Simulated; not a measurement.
**SnPd3: stress in a strained cell**

Aim: deform SnPd3 (equal xx and yy strain of -2 %) and compute stress, forces and field gradients with LAPW, PAW and all-electron datasets made for the crystal.

Program: an electronic-structure code. Level of theory: DFT PBEsol, scalar-relativistic. These are calculated values, not measurements.

**1. The starting structure**

Symmetry: Pm-3m, No. 221, cubic system. The conventional cell has a = 3.967 Å, b = 3.967 Å, c = 3.967 Å, α = 90.00°, β = 90.00°, γ = 90.00°. Around Sn (site symmetry m-3m) lie 12 Pd at 2.81 Å. Around Pd (site symmetry 4/mmm) lie 4 Sn at 2.81 Å and 8 Pd at 2.81 Å.

As a file:

```cif
data_structure
_symmetry_space_group_name_H-M 'Pm-3m'
_symmetry_Int_Tables_number 221
_cell_length_a 3.9670
_cell_length_b 3.9670
_cell_length_c 3.9670
_cell_angle_alpha 90.000
_cell_angle_beta 90.000
_cell_angle_gamma 90.000
_cell_volume 62.43
loop_
_atom_site_label
_atom_site_type_symbol
_atom_site_symmetry_multiplicity
_atom_site_Wyckoff_symbol
_atom_site_fract_x
_atom_site_fract_y
_atom_site_fract_z
_atom_site_occupancy
Sn1 Sn 1 a 0.00000 0.00000 0.00000 1
Pd1 Pd 3 c 0.50000 0.50000 0.00000 1
```

The file gives the conventional cell by its symmetry; the runs use the cell typed in the input.

Atoms are numbered in the order of the input: Sn1, Pd2, Pd3, Pd4.

**2. After the deformation**

Space group Pm-3m before, P4/mmm after.

**3. All-electron LAPW**

File input.yaml:

```yaml
crystal:
  lattice:
    - [3.88766, 0.0, 0.0]
    - [0.0, 3.88766, 0.0]
    - [0.0, 0.0, 3.967]
  atoms:
    - { symbol: Sn, position: [0.0, 0.0, 0.0] }
    - { symbol: Pd, position: [0.5, 0.5, 0.0] }
    - { symbol: Pd, position: [0.0, 0.5, 0.5] }
    - { symbol: Pd, position: [0.5, 0.0, 0.5] }
kpoints:
  mp_grid: { grid: [8, 8, 8] }
  band_path:
    path:
      - [0.0, 0.0, 0.0]
      - [0.0, 0.5, 0.0]
      - [0.5, 0.5, 0.0]
      - [0.0, 0.0, 0.0]
      - [0.0, 0.0, 0.5]
      - [0.0, 0.5, 0.5]
      - [0.5, 0.5, 0.5]
      - [0.0, 0.0, 0.5]
      - [0.0, 0.5, 0.0]
    npoints: 5
scf:
  occupations: { method: fermi_dirac, width: 0.05 }
hamiltonian:
  xc: pbesol
  pseudopotentials: { kind: all_electron, lapw: { basis_error: 0.001 } }
output:
  forces: true
  stress: true
  eigenvalues: true
```

Run with:

```sh
> dft run input.yaml --threads 1 --pin off --max-ram 4096MiB --backend cpu --events-out ev --progress --plain --runs-dir out
```

Output (excerpt; [...] marks lines left out):

```text
LAPW: plane waves up to 8.386 Å⁻¹, error target 1.0e-3 eV per atom; small_component_spin mean_spin; Pd in spheres of 1.373 Å, 28 of its electrons in bands, Dirac shells []; Sn in spheres of 1.376 Å, 22 of its electrons in bands, Dirac shells []
[...]
Pseudopotentials: kind: all_electron
Pseudopotential: Sn, LAPW, valence charge 22, Koelling and Harmon's equation, gaussian nucleus
Pseudopotential: Pd, LAPW, valence charge 28, Koelling and Harmon's equation, gaussian nucleus
Functional definition: PBEsol
[...]
Crystal: 4 atoms, lattice volume = 59.957 Å³
Basis set: ecut = 267.94400596031187 eV, 603 PW (Γ), exchange–correlation at level 2
Bands: 64, of which v1, the nominal top of the filled ones, is band 53 counted from 1 (52 counted from 0)
Symmetry: 16 space group operations
Space group: P4/mmm (ITA 123), of the structure as read, at distance tolerance 3.9e-5 Å
k-points: 75 of 512
[...]
SCF iter   1: F=—  HF=-579742.658049 eV  |F-HF|=—  |Δ(HF+E_count)|=         —  Δρ=5.92e-2  dr2=2.55e0  ethr=2.40e-3  ⟨swp⟩=2.0  Hψ=30606  notcnv=0
[...]
the basis was enlarged: its passes take 409.4 KiB over the memory plan, 1 of 1 planned eigensolver slots
[...]
SCF iter  12: F=-579738.595721 eV  HF=-579738.595721 eV  |F-HF|=4.40e-8  |Δ(HF+E_count)|=   2.70e-8  Δρ=4.16e-6  dr2=2.12e-8  ethr=1.31e-10  ⟨swp⟩=2.0  Hψ=13670  notcnv=0
[...]
NSCF: frozen V_eff on 41 k-points
SCF converged after 12 iterations
Free energy (F): -579738.595721 eV
[...]
E sigma→0 (E₀):  -579738.591880 eV
Entropy (-TS):   -0.007681 eV (-1.920 meV/atom)
Fermi energy:    22.771098 eV
[...]
--- Forces (eV/Å), atoms counted from 1 ---
  atom   1  Sn    -0.00000000     0.00000000     0.00000000
  atom   2  Pd     0.00000000     0.00000000     0.00000000
  atom   3  Pd     0.00000000     0.00000000     0.00000000
  atom   4  Pd    -0.00000000     0.00000000     0.00000000
[...]
--- Stress (GPa, compression-positive) ---
       10.026399       0.000000       0.000000
        0.000000      10.026399       0.000000
        0.000000       0.000000       7.669757
  P = ⅓ Tr σ = 9.2409 GPa (92.409 kbar)
--- Band table (eV; the first three rows and the last of 75) ---
[...]
```

It took 2.9 min on 1 thread of Arm Neoverse V1, shared host; peak memory 0.88 GiB.

In short: pressure 9.24 GPa; no gap.

**4. Frozen-core PAW**

File input.yaml:

```yaml
crystal:
  lattice:
    - [3.88766, 0.0, 0.0]
    - [0.0, 3.88766, 0.0]
    - [0.0, 0.0, 3.967]
  atoms:
    - { symbol: Sn, position: [0.0, 0.0, 0.0] }
    - { symbol: Pd, position: [0.5, 0.5, 0.0] }
    - { symbol: Pd, position: [0.0, 0.5, 0.5] }
    - { symbol: Pd, position: [0.5, 0.0, 0.5] }
kpoints:
  mp_grid: { grid: [8, 8, 8] }
scf:
  occupations: { method: fermi_dirac, width: 0.05 }
hamiltonian:
  xc: pbesol
  pseudopotentials: { kind: paw }
output:
  forces: true
  stress: true
  eigenvalues: true
  efg: { contact_densities: true }
```

Run with:

```sh
> dft run input.yaml --threads 1 --pin off --max-ram 4096MiB --backend cpu --events-out ev --progress --plain --runs-dir out
```

Output (excerpt; [...] marks lines left out):

```text
Pd, Sn: output.efg is read without spin–orbit coupling, which moves field gradients at and beside such atoms by some per cent and up to a factor of two; PAW files take it under magnetization.noncollinear and magnetization.spin_orbit
[...]
Pseudopotentials: kind: paw
Pseudopotential: Sn, paw, valence charge 14, recommended cutoff 420 eV (normal)
Pseudopotential: Pd, paw, valence charge 18, recommended cutoff 420 eV (normal)
[... 1 set-up line as earlier in the session ...]
[...]
Crystal: 4 atoms, lattice volume = 59.957 Å³
Basis set: ecut = 420 eV, 1197 PW (Γ), exchange–correlation on 54×54×54 points (8 copies of the dense FFT grid, shifted against one another)
Bands: 41, of which v1, the nominal top of the filled ones, is band 34 counted from 1 (33 counted from 0)
[... 2 set-up lines as earlier in the session ...]
k-points: 75 of 512
[...]
--- Stress (GPa, compression-positive) ---
       10.073960       0.000000       0.000000
        0.000000      10.073960       0.000000
        0.000000       0.000000       7.718703
  P = ⅓ Tr σ = 9.2889 GPa (92.889 kbar)
--- PAW observables at the nuclei: V_zz in 10²¹ V/m², potentials from the cell's mean, atoms counted from 1 ---
  atom   1  Sn V_zz =    +0.441550   η = 0.0000   by run symmetry: allowed
            electrostatic potential = -8183.652381 V   contact ρ = 1234554.660396 e/Å³
  atom   2  Pd V_zz =    -8.853504   η = 0.0000   by run symmetry: allowed
            electrostatic potential = -7256.754692 V   contact ρ = 864343.390856 e/Å³
  atom   3  Pd V_zz =    -8.878162   η = 0.0522   by run symmetry: allowed
            electrostatic potential = -7256.802831 V   contact ρ = 864342.940177 e/Å³
  atom   4  Pd V_zz =    -8.878162   η = 0.0522   by run symmetry: allowed
            electrostatic potential = -7256.802831 V   contact ρ = 864342.940177 e/Å³
--- Band table (eV; the first three rows and the last of 75) ---
[...]
```

Run time: 15 s. Hardware: 1 thread of Arm Neoverse V1, shared host; peak memory 0.46 GiB.

Result: pressure 9.29 GPa; no gap; Vzz Sn1 0.44 (η = 0.00), Pd2 -8.85 (η = 0.00), Pd3 -8.88 (η = 0.05) (10²¹ V/m²).

**5. Datasets made for this crystal**

input.yaml, as its differences from that of step 4:

```diff
@@ -16,3 +16,3 @@
   xc: pbesol
-  pseudopotentials: { kind: paw }
+  pseudopotentials: { kind: all_electron, datasets: crystal }
 output:
```

Run with:

```sh
> dft run input.yaml --threads 1 --pin off --max-ram 4096MiB --backend cpu --events-out ev --progress --plain --runs-dir out
```

Output (excerpt; [...] marks lines left out):

```text
[...]
Pd, Sn: output.efg is read without spin–orbit coupling, which moves field gradients at and beside such atoms by some per cent and up to a factor of two; PAW files take it under magnetization.noncollinear and magnetization.spin_orbit
[...]
[... 1 set-up line as earlier in the session ...]
Pseudopotential: Sn, paw, valence charge 22, recommended cutoff 260 eV (normal), Koelling and Harmon's equation, gaussian nucleus
Pseudopotential: Pd, paw, valence charge 18, recommended cutoff 260 eV (normal), Koelling and Harmon's equation, gaussian nucleus
[... 1 set-up line as earlier in the session ...]
[...]
Crystal: 4 atoms, lattice volume = 59.957 Å³
Basis set: ecut = 260 eV, 595 PW (Γ), exchange–correlation on 48×48×48 points (8 copies of the dense FFT grid, shifted against one another)
Bands: 46, of which v1, the nominal top of the filled ones, is band 38 counted from 1 (37 counted from 0)
[...]
--- Stress (GPa, compression-positive) ---
       10.027231       0.000000       0.000000
        0.000000      10.027231       0.000000
        0.000000       0.000000       7.670494
  P = ⅓ Tr σ = 9.2417 GPa (92.417 kbar)
--- PAW observables at the nuclei: V_zz in 10²¹ V/m², potentials from the cell's mean, atoms counted from 1 ---
  atom   1  Sn V_zz =    +0.434875   η = 0.0000   by run symmetry: allowed
            electrostatic potential = -8181.631014 V   contact ρ = 1234454.298001 e/Å³
  atom   2  Pd V_zz =    -8.875372   η = 0.0000   by run symmetry: allowed
            electrostatic potential = -7254.906218 V   contact ρ = 864345.120539 e/Å³
  atom   3  Pd V_zz =    -8.889602   η = 0.0519   by run symmetry: allowed
            electrostatic potential = -7254.954384 V   contact ρ = 864344.664105 e/Å³
  atom   4  Pd V_zz =    -8.889602   η = 0.0519   by run symmetry: allowed
            electrostatic potential = -7254.954385 V   contact ρ = 864344.664127 e/Å³
--- Band table (eV; the first three rows and the last of 75) ---
[...]
```

It took 79 s on 1 thread of Arm Neoverse V1, shared host; peak memory 1.1 GiB.

Result: pressure 9.24 GPa; no gap; Vzz Sn1 0.43 (η = 0.00), Pd2 -8.88 (η = 0.00), Pd3 -8.89 (η = 0.05) (10²¹ V/m²).

**6. Side by side**

Stress (GPa, compression positive):

```
          method     xx     yy    zz    yz    xz    xy
            LAPW  10.03  10.03  7.67  0.00  0.00  0.00
             PAW  10.07  10.07  7.72  0.00  0.00  0.00
crystal datasets  10.03  10.03  7.67  0.00  0.00  0.00
```

| method | pressure (GPa) | Vzz Sn1 (10²¹ V/m²) | Vzz Pd2 (10²¹ V/m²) | Vzz Pd3 (10²¹ V/m²) | SCF cycles, by the record's count |
| --- | --- | --- | --- | --- | --- |
| LAPW | 9.24 | – | – | – | 12 |
| PAW | 9.29 | 0.44 | -8.85 | -8.88 | 7 |
| crystal datasets | 9.24 | 0.43 | -8.88 | -8.89 | 16 |

**7. Summary of results**

| quantity | value |
| --- | --- |
| pressure | LAPW 9.24, PAW 9.29, crystal datasets 9.24 GPa |
| largest shear or deviatoric stress (LAPW) | 1.57 GPa |

**Reading.** The largest part of the stress beyond the pressure is 1.57 GPa in size, in the zz component; the atoms are carried along and not relaxed. No run of the undeformed cell stands beside it, so pressure and stress hold what the given cell had before the change, as far as its symmetry allows. PAW: stress within 0.05 GPa of LAPW. Crystal datasets: stress within 0.01 GPa of LAPW.
